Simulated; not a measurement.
**LaAg (P4/mmm): convergence test of the k-point mesh in Python**

How fine a k-point mesh does LaAg (P4/mmm) need? Aim: a convergence test of the k-point mesh, for LaAg (P4/mmm), run from a script.

All numbers are computed with an electronic-structure code, driven from Python. Level of theory: DFT PBE+D4, plane waves, norm-conserving potentials.

## Step 1: The structure

Symmetry: P4/mmm, No. 123, tetragonal system. The conventional cell has a = 3.808 Å, b = 3.808 Å, c = 3.818 Å, α = 90.00°, β = 90.00°, γ = 90.00°. Around La (site symmetry 4/mmm) lie 8 Ag at 3.30 Å. Ag (site symmetry 4/mmm) is surrounded by 8 La at 3.30 Å.

POSCAR_laag, read by the script:

```text
LaAg
1.0
   3.80798897    0.00000000    0.00000000
   0.00000000    3.80798897    0.00000000
   0.00000000    0.00000000    3.81828074
La Ag
1 1
Direct
   0.50000000    0.50000000    0.50000000
   0.00000000    0.00000000    0.00000000
```

## Step 2: The script

File kconv.py:

```python
"""Convergence of LaAg with the k-point mesh."""

import warnings

import dft as az
from ase.io import read

warnings.simplefilter("ignore", az.DeckWarning)

atoms = read("POSCAR_laag", format="vasp")
xtal = az.Crystal.from_ase(atoms)

base = (
    xtal.calculation()
    .functional("PBE", dispersion="D4")
    .pseudopotentials("nc")
    .accuracy("medium")
    .occupations(az.OccupationsMethod.FERMI_DIRAC, width=0.02)
    .scf(tolerance=1e-08, extra_bands=12)
)

rows = []
for value in [(2, 2, 2), (3, 3, 3), (4, 4, 4), (5, 5, 5), (6, 6, 6), (7, 7, 7)]:
    r = base.kpoints(*value).run(threads=1, backend="cpu").report
    rows.append((value, r["free_energy_ev"] / len(r["lattice"]["sites"]), r["n_iterations"], r["n_kpoints"]))

print("        mesh   F/atom (eV)    iterations      k-points")
for row in rows:
    print(f"{str(row[0]):>12s}  {row[1]:12.5f}  {row[2]:12d}  {row[3]:12d}")

# the last row is the reference
for row in rows[:-1]:
    shift = 1000 * (row[1] - rows[-1][1])
    print(f"{row[0]}: {shift:+.2f} meV/atom" + ("  (within 2 meV)" if abs(shift) < 2 else ""))
```

## Step 3: The calls as engine input

The package turns the script's settings into the engine's input (first run):

```yaml
crystal:
  lattice:
    - [3.80798897, 0.0, 0.0]
    - [0.0, 3.80798897, 0.0]
    - [0.0, 0.0, 3.81828074]
  atoms:
    - { symbol: La, position: [0.5, 0.5, 0.5] }
    - { symbol: Ag, position: [0.0, 0.0, 0.0] }
accuracy: medium
kpoints:
  mp_grid:
    grid: [2, 2, 2]
hamiltonian:
  xc: pbe
  dispersion: d4
  pseudopotentials:
    kind: nc
scf:
  n_extra_bands: 12
  convergence:
    dr2_threshold: 1.0e-08
  occupations:
    method: fermi_dirac
    width: 0.02
```

## Step 4: The run

Run with:

```
> python kconv.py
```

What it wrote:

```text
        mesh   F/atom (eV)    iterations      k-points
   (2, 2, 2)   -2585.83532            12             6
   (3, 3, 3)   -2585.49957            12             6
   (4, 4, 4)   -2585.55688            11            18
   (5, 5, 5)   -2585.52426            12            18
   (6, 6, 6)   -2585.52702            12            40
   (7, 7, 7)   -2585.52637            12            40
(2, 2, 2): -308.95 meV/atom
(3, 3, 3): +26.80 meV/atom
(4, 4, 4): -30.51 meV/atom
(5, 5, 5): +2.11 meV/atom
(6, 6, 6): -0.65 meV/atom  (within 2 meV)
```

It took 92 s on 1 thread of AMD EPYC 7R43 (Zen 3), shared host; peak memory 0.63 GiB.

## Step 5: Inputs of later runs

The engine's inputs for some of the other runs:

Run 4, against run 1:

```diff
@@ -12 +12 @@
-    grid: [2, 2, 2]
+    grid: [5, 5, 5]
```

Run 5, against run 1:

```diff
@@ -12 +12 @@
-    grid: [2, 2, 2]
+    grid: [6, 6, 6]
```

Run 6, against run 1:

```diff
@@ -12 +12 @@
-    grid: [2, 2, 2]
+    grid: [7, 7, 7]
```

Lines on the test bed's own set-up are left out of the output.

## Step 6: The runs side by side

The 6 runs, in the order started:

```csv
run,k mesh,energy from run 6 (meV/atom),SCF cycles,CPU time (s)
1,"[2, 2, 2]",-308.95,12,4.7
2,"[3, 3, 3]",26.80,12,5.4
3,"[4, 4, 4]",-30.51,11,11
4,"[5, 5, 5]",2.11,12,12
5,"[6, 6, 6]",-0.65,12,28
6,"[7, 7, 7]",0.00,12,27
```

Energies are free energies F = E - TS of the smeared occupations. 

## Step 7: Results

```
                              quantity           value
                         runs compared               6
       last run but one, from the last  -0.65 meV/atom
within 5 meV/atom of the last run from       [5, 5, 5]
```

What this shows: From 6×6×6 on it stays within 2 meV an atom of the value at 7×7×7; the first row (2×2×2) is off by 308.9 meV and the last but one by 0.65 meV. This holds for F at a smearing of 0.02 eV; a narrower one needs a denser mesh. It goes up and down, since the sum over k-points isn't variational. The last run costs about 5.8 times the first. Reading the output:
- Within a few hundredths of an angstrom the cell has the higher group Pm-3m; the lower one is a small distortion.
- The structure comes from a database of computed cells and needn't be a stable or known phase.
- Shifts are counted from the finest mesh, which is itself no proven limit.
